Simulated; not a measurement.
# Ti6O: Si on a Ti site

Aim: put Si on a Ti site into a supercell of Ti6O, relax it, and see where its spin, its levels and any extra charge sit.

Method: DFT PBE, scalar-relativistic, plane waves, PAW.

### Step 1. The system as given

It takes space group P-31m (No. 162, trigonal). Conventional cell: a = 5.130 Å, b = 5.130 Å, c = 4.740 Å, α = 90.00°, β = 90.00°, γ = 120.00°. Around Ti (site symmetry m) lie 1 O at 2.08 Å. Around O (site symmetry -3m) lie 6 Ti at 2.08 Å.

Coordinates:

```
Ti O
1.0
    10.26000    0.00000    0.00000
    -5.13000    8.88542    0.00000
     0.00000    0.00000    9.48000
Ti O
48 8
Direct
  0.16650 0.00000 0.12500
  0.16650 0.00000 0.62500
  0.16650 0.50000 0.12500
  0.16650 0.50000 0.62500
  0.66650 0.00000 0.12500
  0.66650 0.00000 0.62500
  0.66650 0.50000 0.12500
  0.66650 0.50000 0.62500
  0.00000 0.16650 0.12500
  0.00000 0.16650 0.62500
  0.00000 0.66650 0.12500
  0.00000 0.66650 0.62500
  0.50000 0.16650 0.12500
  0.50000 0.16650 0.62500
  0.50000 0.66650 0.12500
  0.50000 0.66650 0.62500
  0.33350 0.33350 0.12500
  0.33350 0.33350 0.62500
  0.33350 0.83350 0.12500
  0.33350 0.83350 0.62500
  0.83350 0.33350 0.12500
  0.83350 0.33350 0.62500
  0.83350 0.83350 0.12500
  0.83350 0.83350 0.62500
  0.00000 0.33350 0.37500
  0.00000 0.33350 0.87500
  0.00000 0.83350 0.37500
  0.00000 0.83350 0.87500
  0.50000 0.33350 0.37500
  0.50000 0.33350 0.87500
  0.50000 0.83350 0.37500
  0.50000 0.83350 0.87500
  0.33350 0.00000 0.37500
  0.33350 0.00000 0.87500
  0.33350 0.50000 0.37500
  0.33350 0.50000 0.87500
  0.83350 0.00000 0.37500
  0.83350 0.00000 0.87500
  0.83350 0.50000 0.37500
  0.83350 0.50000 0.87500
  0.16650 0.16650 0.37500
  0.16650 0.16650 0.87500
  0.16650 0.66650 0.37500
  0.16650 0.66650 0.87500
  0.66650 0.16650 0.37500
  0.66650 0.16650 0.87500
  0.66650 0.66650 0.37500
  0.66650 0.66650 0.87500
  0.00000 0.00000 0.00000
  0.00000 0.00000 0.50000
  0.00000 0.50000 0.00000
  0.00000 0.50000 0.50000
  0.50000 0.00000 0.00000
  0.50000 0.00000 0.50000
  0.50000 0.50000 0.00000
  0.50000 0.50000 0.50000
```

The runs take a perfect supercell of 56 atoms; the defect goes to fractional position (0.167, 0.000, 0.125).

### Step 2. The perfect supercell

input.yaml

```yaml
crystal:
  lattice:
    - [10.26, 0.0, 0.0]
    - [-5.13, 8.885421, 0.0]
    - [0.0, 0.0, 9.48]
  atoms:
    - { symbol: Ti, position: [0.1665, 0.0, 0.125] }
    - { symbol: Ti, position: [0.1665, 0.0, 0.625] }
    - { symbol: Ti, position: [0.1665, 0.5, 0.125] }
    - { symbol: Ti, position: [0.1665, 0.5, 0.625] }
    - { symbol: Ti, position: [0.6665, 0.0, 0.125] }
    - { symbol: Ti, position: [0.6665, 0.0, 0.625] }
    - { symbol: Ti, position: [0.6665, 0.5, 0.125] }
    - { symbol: Ti, position: [0.6665, 0.5, 0.625] }
    - { symbol: Ti, position: [0.0, 0.1665, 0.125] }
    - { symbol: Ti, position: [0.0, 0.1665, 0.625] }
    - { symbol: Ti, position: [0.0, 0.6665, 0.125] }
    - { symbol: Ti, position: [0.0, 0.6665, 0.625] }
    - { symbol: Ti, position: [0.5, 0.1665, 0.125] }
    - { symbol: Ti, position: [0.5, 0.1665, 0.625] }
    - { symbol: Ti, position: [0.5, 0.6665, 0.125] }
    - { symbol: Ti, position: [0.5, 0.6665, 0.625] }
    - { symbol: Ti, position: [0.3335, 0.3335, 0.125] }
    - { symbol: Ti, position: [0.3335, 0.3335, 0.625] }
    - { symbol: Ti, position: [0.3335, 0.8335, 0.125] }
    - { symbol: Ti, position: [0.3335, 0.8335, 0.625] }
    - { symbol: Ti, position: [0.8335, 0.3335, 0.125] }
    - { symbol: Ti, position: [0.8335, 0.3335, 0.625] }
    - { symbol: Ti, position: [0.8335, 0.8335, 0.125] }
    - { symbol: Ti, position: [0.8335, 0.8335, 0.625] }
    - { symbol: Ti, position: [0.0, 0.3335, 0.375] }
    - { symbol: Ti, position: [0.0, 0.3335, 0.875] }
    - { symbol: Ti, position: [0.0, 0.8335, 0.375] }
    - { symbol: Ti, position: [0.0, 0.8335, 0.875] }
    - { symbol: Ti, position: [0.5, 0.3335, 0.375] }
    - { symbol: Ti, position: [0.5, 0.3335, 0.875] }
    - { symbol: Ti, position: [0.5, 0.8335, 0.375] }
    - { symbol: Ti, position: [0.5, 0.8335, 0.875] }
    - { symbol: Ti, position: [0.3335, 0.0, 0.375] }
    - { symbol: Ti, position: [0.3335, 0.0, 0.875] }
    - { symbol: Ti, position: [0.3335, 0.5, 0.375] }
    - { symbol: Ti, position: [0.3335, 0.5, 0.875] }
    - { symbol: Ti, position: [0.8335, 0.0, 0.375] }
    - { symbol: Ti, position: [0.8335, 0.0, 0.875] }
    - { symbol: Ti, position: [0.8335, 0.5, 0.375] }
    - { symbol: Ti, position: [0.8335, 0.5, 0.875] }
    - { symbol: Ti, position: [0.1665, 0.1665, 0.375] }
    - { symbol: Ti, position: [0.1665, 0.1665, 0.875] }
    - { symbol: Ti, position: [0.1665, 0.6665, 0.375] }
    - { symbol: Ti, position: [0.1665, 0.6665, 0.875] }
    - { symbol: Ti, position: [0.6665, 0.1665, 0.375] }
    - { symbol: Ti, position: [0.6665, 0.1665, 0.875] }
    - { symbol: Ti, position: [0.6665, 0.6665, 0.375] }
    - { symbol: Ti, position: [0.6665, 0.6665, 0.875] }
    - { symbol: O, position: [0.0, 0.0, 0.0] }
    - { symbol: O, position: [0.0, 0.0, 0.5] }
    - { symbol: O, position: [0.0, 0.5, 0.0] }
    - { symbol: O, position: [0.0, 0.5, 0.5] }
    - { symbol: O, position: [0.5, 0.0, 0.0] }
    - { symbol: O, position: [0.5, 0.0, 0.5] }
    - { symbol: O, position: [0.5, 0.5, 0.0] }
    - { symbol: O, position: [0.5, 0.5, 0.5] }
basis:
  ecutwfc: 420
  fft_grid_basis: typed
kpoints:
  mp_grid: { grid: [3, 3, 1] }
hamiltonian:
  xc: pbe
  pseudopotentials: { kind: paw }
scf:
  occupations: { method: gaussian, width: 0.05 }
output:
  forces: true
  stress: false
  eigenvalues: true
  bader: false
  write_density: true
  volumetric_format: npy
```

On the command line:

```sh
$ dft run input.yaml --threads 8 --pin off --max-ram 16384MiB --backend cpu --events-out ev --progress --plain --runs-dir out
```

What it wrote, shortened:

```text
Warning: RAYON_NUM_THREADS=8 ignored (pool sized by the plan → 8); use --threads N
[...]
Pseudopotentials: kind: paw
Pseudopotential: Ti, paw, valence charge 12, recommended cutoff 420 eV (normal), Ti.paw
Pseudopotential: O, paw, valence charge 6, recommended cutoff 420 eV (normal), O.paw
Functional definition: PBE
[...]
Crystal: 56 atoms, lattice volume = 864.239 Å³
Basis set: ecut = 420 eV, 16855 PW (Γ), exchange–correlation on 144×144×128 points (8 copies of the dense FFT grid, shifted against one another)
Bands: 375, of which v1, the nominal top of the filled ones, is band 312 counted from 1 (311 counted from 0)
Symmetry: 96 space group operations
[...]
SCF converged after 8 iterations
Free energy (F): -124547.514737 eV
[...]
E sigma→0 (E₀):  -124547.469269 eV
Entropy (-TS):   -0.090936 eV (-1.624 meV/atom)
Fermi energy:    13.415753 eV
[...]
--- Forces (eV/Å), atoms counted from 1 ---
  atom   1  Ti    -0.16331611     0.00000000     0.46887865
  atom   2  Ti    -0.16331611     0.00000000     0.46887865
  atom   3  Ti    -0.16331611     0.00000000     0.46887865
  atom   4  Ti    -0.16331611    -0.00000000     0.46887865
  atom   5  Ti    -0.16331611     0.00000000     0.46887865
  atom   6  Ti    -0.16331611    -0.00000000     0.46887865
  atom   7  Ti    -0.16331611     0.00000000     0.46887865
  atom   8  Ti    -0.16331611    -0.00000000     0.46887865
[...]
--- Band table (eV) ---
[...]
```

Run time: 3.9 s. Hardware: 8 threads of AMD EPYC 9R45 (Zen 5), shared host; peak memory 4.7 GiB.

### Step 3. Relaxing the defect cell

Atoms within 3.2 Å of the site are nudged at random by about 0.03 Å and given small starting moments, so that symmetry and spin can break.

input.yaml

```yaml
crystal:
  lattice:
    - [10.26, 0.0, 0.0]
    - [-5.13, 8.885421, 0.0]
    - [0.0, 0.0, 9.48]
  atoms:
    - { symbol: Si, position: [0.1683590628, 0.0037971946, 0.1207815649], spin: 0.5 }
    - { symbol: Ti, position: [0.1665, 0.0, 0.625] }
    - { symbol: Ti, position: [0.1665, 0.5, 0.125] }
    - { symbol: Ti, position: [0.1665, 0.5, 0.625] }
    - { symbol: Ti, position: [0.6665, 0.0, 0.125] }
    - { symbol: Ti, position: [0.6665, 0.0, 0.625] }
    - { symbol: Ti, position: [0.6665, 0.5, 0.125] }
    - { symbol: Ti, position: [0.6665, 0.5, 0.625] }
    - { symbol: Ti, position: [0.0005355858, 0.1650198076, 0.1303523218], spin: 0.5 }
    - { symbol: Ti, position: [0.0, 0.1665, 0.625] }
    - { symbol: Ti, position: [-0.0022081869, 0.6649299939, 0.1245963821], spin: 0.5 }
    - { symbol: Ti, position: [0.0, 0.6665, 0.625] }
    - { symbol: Ti, position: [0.5049665693, 0.1669107067, 0.1257928766], spin: 0.5 }
    - { symbol: Ti, position: [0.5, 0.1665, 0.625] }
    - { symbol: Ti, position: [0.5, 0.6665, 0.125] }
    - { symbol: Ti, position: [0.5, 0.6665, 0.625] }
    - { symbol: Ti, position: [0.3381872526, 0.3314152623, 0.1198908942], spin: 0.5 }
    - { symbol: Ti, position: [0.3335, 0.3335, 0.625] }
    - { symbol: Ti, position: [0.3347531862, 0.8340937835, 0.1260275756], spin: 0.5 }
    - { symbol: Ti, position: [0.3335, 0.8335, 0.625] }
    - { symbol: Ti, position: [0.8335, 0.3335, 0.125] }
    - { symbol: Ti, position: [0.8335, 0.3335, 0.625] }
    - { symbol: Ti, position: [0.8322346038, 0.8271089101, 0.1239516737], spin: 0.5 }
    - { symbol: Ti, position: [0.8335, 0.8335, 0.625] }
    - { symbol: Ti, position: [0.0, 0.3335, 0.375] }
    - { symbol: Ti, position: [0.0, 0.3335, 0.875] }
    - { symbol: Ti, position: [-0.0017033727, 0.8326322563, 0.3720958654], spin: 0.5 }
    - { symbol: Ti, position: [0.0040077688, 0.8309526385, 0.8774158203], spin: 0.5 }
    - { symbol: Ti, position: [0.5, 0.3335, 0.375] }
    - { symbol: Ti, position: [0.5, 0.3335, 0.875] }
    - { symbol: Ti, position: [0.5, 0.8335, 0.375] }
    - { symbol: Ti, position: [0.5, 0.8335, 0.875] }
    - { symbol: Ti, position: [0.3377876573, 0.003156014, 0.3762634511], spin: 0.5 }
    - { symbol: Ti, position: [0.3310125742, -0.0022262519, 0.8738910516], spin: 0.5 }
    - { symbol: Ti, position: [0.3335, 0.5, 0.375] }
    - { symbol: Ti, position: [0.3335, 0.5, 0.875] }
    - { symbol: Ti, position: [0.8335, 0.0, 0.375] }
    - { symbol: Ti, position: [0.8335, 0.0, 0.875] }
    - { symbol: Ti, position: [0.8335, 0.5, 0.375] }
    - { symbol: Ti, position: [0.8335, 0.5, 0.875] }
    - { symbol: Ti, position: [0.1641249446, 0.1689979822, 0.3730324176], spin: 0.5 }
    - { symbol: Ti, position: [0.1609667778, 0.1668453465, 0.8703800858], spin: 0.5 }
    - { symbol: Ti, position: [0.1665, 0.6665, 0.375] }
    - { symbol: Ti, position: [0.1665, 0.6665, 0.875] }
    - { symbol: Ti, position: [0.6665, 0.1665, 0.375] }
    - { symbol: Ti, position: [0.6665, 0.1665, 0.875] }
    - { symbol: Ti, position: [0.6665, 0.6665, 0.375] }
    - { symbol: Ti, position: [0.6665, 0.6665, 0.875] }
    - { symbol: O, position: [-0.0003542025, 0.0005750449, -0.0060972307], spin: 0.5 }
    - { symbol: O, position: [0.0, 0.0, 0.5] }
    - { symbol: O, position: [0.0, 0.5, 0.0] }
    - { symbol: O, position: [0.0, 0.5, 0.5] }
    - { symbol: O, position: [0.5, 0.0, 0.0] }
    - { symbol: O, position: [0.5, 0.0, 0.5] }
    - { symbol: O, position: [0.5, 0.5, 0.0] }
    - { symbol: O, position: [0.5, 0.5, 0.5] }
magnetization:
  spin_polarized: true
basis:
  ecutwfc: 420
  fft_grid_basis: typed
kpoints:
  mp_grid: { grid: [3, 3, 1] }
hamiltonian:
  xc: pbe
  pseudopotentials: { kind: paw }
scf:
  occupations: { method: gaussian, width: 0.05 }
output:
  forces: true
  stress: false
  eigenvalues: false
  bader: false
  write_density: false
  volumetric_format: npy
  populations: true
relax:
  adjacent_minimum: "off"
  max_steps: 30
  f_tol: 0.05
```

On the command line:

```sh
$ dft run input.yaml --threads 8 --pin off --max-ram 16384MiB --backend cpu --events-out ev --progress --plain --runs-dir out
```

What it wrote:

```text
settings of this run that can trade accuracy for cost: output.eigenvalues: false. Do not mix this run's numbers with those of runs without the same settings; the input reference describes each key
Warning: RAYON_NUM_THREADS=8 ignored (pool sized by the plan → 8); use --threads N
Engine: dft, x86_64-unknown-linux-gnu
[... 1 set-up line as earlier in the session ...]
Pseudopotential: Si, paw, valence charge 4, recommended cutoff 420 eV (normal), Si.paw
[... 3 set-up lines as earlier in the session ...]
  parameter kappa = 0.804
  parameter beta = 0.06672455060314922
  exchange = pbe_x(kappa = kappa, mu = beta*pi^2/3)
  correlation = pbe_c(beta = beta)
Crystal: 56 atoms, lattice volume = 864.239 Å³
Basis set: ecut = 420 eV, 16855 PW (Γ), exchange–correlation on 144×144×128 points (8 copies of the dense FFT grid, shifted against one another)
Bands: 374, of which v1, the nominal top of the filled ones, is band 308 counted from 1 (307 counted from 0)
Symmetry: 1 space group operations
Space group: P1 (ITA 1), of the structure as read, at distance tolerance 9.5e-5 Å
Magnetic group: BNS 1.1 (UNI 1), of the structure as read, at distance tolerance 9.5e-5 Å
k-points: 5 of 9 (time reversal used)
Non-local potential: Si, projectors of the file, l = 0: 2, l = 1: 2, l = 2: 2
Non-local potential: Ti, projectors of the file, l = 0: 3, l = 1: 2, l = 2: 3, l = 3: 1
Non-local potential: O, projectors of the file, l = 0: 2, l = 1: 2, l = 2: 1
PAW form: soft (Blöchl's): semilocal exchange-correlation on the pseudo side does not see the compensation charge
PAW one-centre angular grid: Si, 110 points (default); XC on 64 Gauss nodes
PAW one-centre angular grid: Ti, 590 points (default); XC on 64 Gauss nodes
PAW one-centre angular grid: O, 110 points (default); XC on 64 Gauss nodes
Initial density: superposition of atomic densities (chi_scale 0.1, normalization cell, long waves kept (reshape's long-wave potential 0.08 eV rms))
Starting moments: Σ|m| = 7 μB on 14 of 56 sites
Initial wavefunctions: pseudopotential atomic-orbital guess
Functional: x = pbe(κ = 0.804, μ = 0.2195149727645171), c = pbe(β = 0.06672455060314922)
SCF iter   1: F=—  HF=-122715.271350 eV  |F-HF|=—  |Δ(HF+E_count)|=         —  Δρ=5.60e-2 (↑5.60e-2 ↓5.03e-2)  dr2=1.87e2  dr2_m=5.40e-1  M=3.666 μB ∫|m|=4.792 μB  β_m=0.30  ethr=3.10e-3  ⟨swp⟩=8.6  Hψ=15746  notcnv=0
Mixer restart at iter 1: flushing history
preconditioner: auto → Kerker (q_TF=auto, 2.579 Å⁻¹)  [metal: Δε(μ)=0.002 eV  Ē_g=4.163 eV  σ=0.050 eV  W_gap=0.02  n_scr=252 (ndim 8)  ℏωp=19.6 eV  f_vac=0.000  D(μ)=51.18/eV (n_scr^D=524)]
spin=Collinear: Kerker preconditioning applied to the charge; magnetization (m = ρ↑ − ρ↓) channel mixes plain (no charge-response kernel on spin).
SCF iter   2: F=—  HF=-122691.651576 eV  |F-HF|=—  |Δ(HF+E_count)|=    2.36e1  Δρ=2.40e-2 (↑2.40e-2 ↓2.00e-2)  dr2=5.11e1  dr2_m=3.21e-1  M=2.989 μB ∫|m|=4.400 μB  β_m=0.40  ethr=3.10e-3  ⟨swp⟩=3.1  Hψ=6757  notcnv=0  defer=476
SCF iter   3: F=—  HF=-122684.319449 eV  |F-HF|=—  |Δ(HF+E_count)|=    7.33e0  Δρ=1.20e-2 (↑1.17e-2 ↓1.20e-2)  dr2=1.30e1  dr2_m=1.31e-1  M=2.029 μB ∫|m|=3.777 μB  β_m=0.59  ethr=3.10e-3  ⟨swp⟩=2.0  Hψ=5686  notcnv=0  defer=484
SCF iter   4: F=—  HF=-122683.772997 eV  |F-HF|=—  |Δ(HF+E_count)|=   5.46e-1  Δρ=7.89e-3 (↑7.36e-3 ↓7.89e-3)  dr2=4.48e0  dr2_m=1.47e-2  M=1.234 μB ∫|m|=2.632 μB  β_m=0.55  ethr=2.11e-3  ⟨swp⟩=2.2  Hψ=5608  notcnv=0  defer=497
SCF iter   5: F=—  HF=-122683.511631 eV  |F-HF|=—  |Δ(HF+E_count)|=   2.61e-1  Δρ=4.85e-3 (↑4.65e-3 ↓4.85e-3)  dr2=1.71e0  dr2_m=8.48e-3  M=1.096 μB ∫|m|=2.297 μB  β_m=0.51  ethr=7.27e-4  ⟨swp⟩=2.7  Hψ=4983  notcnv=0  defer=507
SCF iter   6: F=—  HF=-122683.416585 eV  |F-HF|=—  |Δ(HF+E_count)|=   9.50e-2  Δρ=2.18e-3 (↑2.18e-3 ↓1.86e-3)  dr2=2.36e-1  dr2_m=5.40e-3  M=1.037 μB ∫|m|=2.026 μB  β_m=0.59  ethr=2.77e-4  ⟨swp⟩=2.0  Hψ=4260  notcnv=0  defer=508
[... 146 lines left out ...]
    - { symbol: Ti, position: [0.49888680707497085, 0.8333435401467063, 0.3708375070488876] }
    - { symbol: Ti, position: [0.4946632678598401, 0.8342568828579165, 0.8702904294695678] }
    - { symbol: Ti, position: [0.33790299328262313, -5.009645783722275e-5, 0.3715671174977133] }
    - { symbol: Ti, position: [0.3297929371444401, -9.029655730180046e-5, 0.8726498288452947] }
    - { symbol: Ti, position: [0.33480048147026586, 0.49604132463695344, 0.3679373497709425] }
    - { symbol: Ti, position: [0.334039730991114, 0.497701806014132, 0.8698649309240433] }
    - { symbol: Ti, position: [0.8332589920402367, -6.367695115857808e-5, 0.3672112272991216] }
    - { symbol: Ti, position: [0.8263351884170318, -0.0001698739401277879, 0.8595241828462772] }
    - { symbol: Ti, position: [0.8386776831440464, 0.5038222801877583, 0.36795023184082754] }
    - { symbol: Ti, position: [0.8362337382325719, 0.5020632348174077, 0.8698770021437302] }
    - { symbol: Ti, position: [0.16487215510052325, 0.1608496641822872, 0.36781005196803557] }
    - { symbol: Ti, position: [0.16285513010558206, 0.16373623151585523, 0.8766379981902283] }
    - { symbol: Ti, position: [0.16827777585018447, 0.6619540808621123, 0.3706133099786439] }
    - { symbol: Ti, position: [0.16419890967303408, 0.662440912752007, 0.8683281450090797] }
    - { symbol: Ti, position: [0.6655454962079659, 0.1665934382373624, 0.37088514166100295] }
    - { symbol: Ti, position: [0.660248581563658, 0.16544574287407632, 0.8702586479060328] }
    - { symbol: Ti, position: [0.6665403416521449, 0.6651420407954934, 0.3688595822310825] }
    - { symbol: Ti, position: [0.6639359121153539, 0.6652525930548988, 0.868517356306317] }
    - { symbol: O, position: [-0.024144644187141916, -0.0001436199715303826, -0.014206916252654037] }
    - { symbol: O, position: [-0.0020839684005521234, -2.2196752817171952e-5, 0.4980193084259566] }
    - { symbol: O, position: [-0.0002737480943065529, 0.49868931049524656, 0.0005814640758260783] }
    - { symbol: O, position: [-6.165196494389846e-5, 0.498954203734803, 0.4996948877516045] }
    - { symbol: O, position: [0.4955270069972139, -0.00015704322108543202, 0.0010061720039433381] }
    - { symbol: O, position: [0.5001663333213237, -4.776120595914697e-5, 0.5001568234817365] }
    - { symbol: O, position: [0.5008289737437879, 0.5009418885148788, 0.0005750310900976145] }
    - { symbol: O, position: [0.5008758066783494, 0.5009146999344571, 0.4996919283057146] }
--- Löwdin populations: 56 sites ---
  site symbol       q [e]    m [muB]
     0     Si      4.6412     0.0000
     1     Ti     11.7280    -0.0000
     2     Ti     11.7274     0.0000
     3     Ti     11.7388    -0.0000
     4     Ti     11.7286     0.0000
     5     Ti     11.7379     0.0000
     6     Ti     11.7274     0.0000
     7     Ti     11.7389    -0.0000
     8     Ti     11.7070     0.0000
     9     Ti     11.7311    -0.0000
    10     Ti     11.7090    -0.0000
    11     Ti     11.7364    -0.0000
    12     Ti     11.6946    -0.0000
    13     Ti     11.7351     0.0000
    14     Ti     11.7273     0.0000
    15     Ti     11.7348    -0.0000
    16     Ti     11.7089    -0.0000
    17     Ti     11.7364     0.0000
    18     Ti     11.6944    -0.0000
    19     Ti     11.7352     0.0000
    20     Ti     11.7272     0.0000
    21     Ti     11.7348    -0.0000
    22     Ti     11.7070    -0.0000
    23     Ti     11.7312    -0.0000
    24     Ti     11.7355    -0.0000
    25     Ti     11.7383     0.0000
    26     Ti     11.6892    -0.0000
    27     Ti     11.6953     0.0000
    28     Ti     11.7276     0.0000
    29     Ti     11.7329     0.0000
    30     Ti     11.7398     0.0000
    31     Ti     11.7389    -0.0000
    32     Ti     11.6974    -0.0000
    33     Ti     11.7029    -0.0000
    34     Ti     11.7266     0.0000
    35     Ti     11.7358    -0.0000
    36     Ti     11.7337    -0.0000
    37     Ti     11.7209     0.0000
    38     Ti     11.7266     0.0000
    39     Ti     11.7358    -0.0000
    40     Ti     11.6893    -0.0000
    41     Ti     11.6954     0.0000
    42     Ti     11.7275     0.0000
    43     Ti     11.7330     0.0000
    44     Ti     11.7397    -0.0000
    45     Ti     11.7390    -0.0000
    46     Ti     11.7354    -0.0000
    47     Ti     11.7384     0.0000
    48      O      6.6400    -0.0000
    49      O      6.6601     0.0000
    50      O      6.6588     0.0000
    51      O      6.6662    -0.0000
    52      O      6.6689     0.0000
    53      O      6.6478    -0.0000
    54      O      6.6589    -0.0000
    55      O      6.6661    -0.0000
  spilling = 0.011428 (of n_electrons = 616.000000)
settings of this run that can trade accuracy for cost: output.eigenvalues: false. Do not mix this run's numbers with those of runs without the same settings; the input reference describes each key
```

It took 3.9 min on 8 threads of AMD EPYC 9R45 (Zen 5), shared host; peak memory 11 GiB.

```
step  energy from step 1 (eV)  largest force component (eV/Å)
   1                    0.000                           1.320
   2                   -0.689                           1.326
   3                   -1.291                           0.739
   4                   -1.382                           0.367
   5                   -1.409                           0.065
   6                   -1.411                           0.025
```

(Continued in part 2 of 3.)
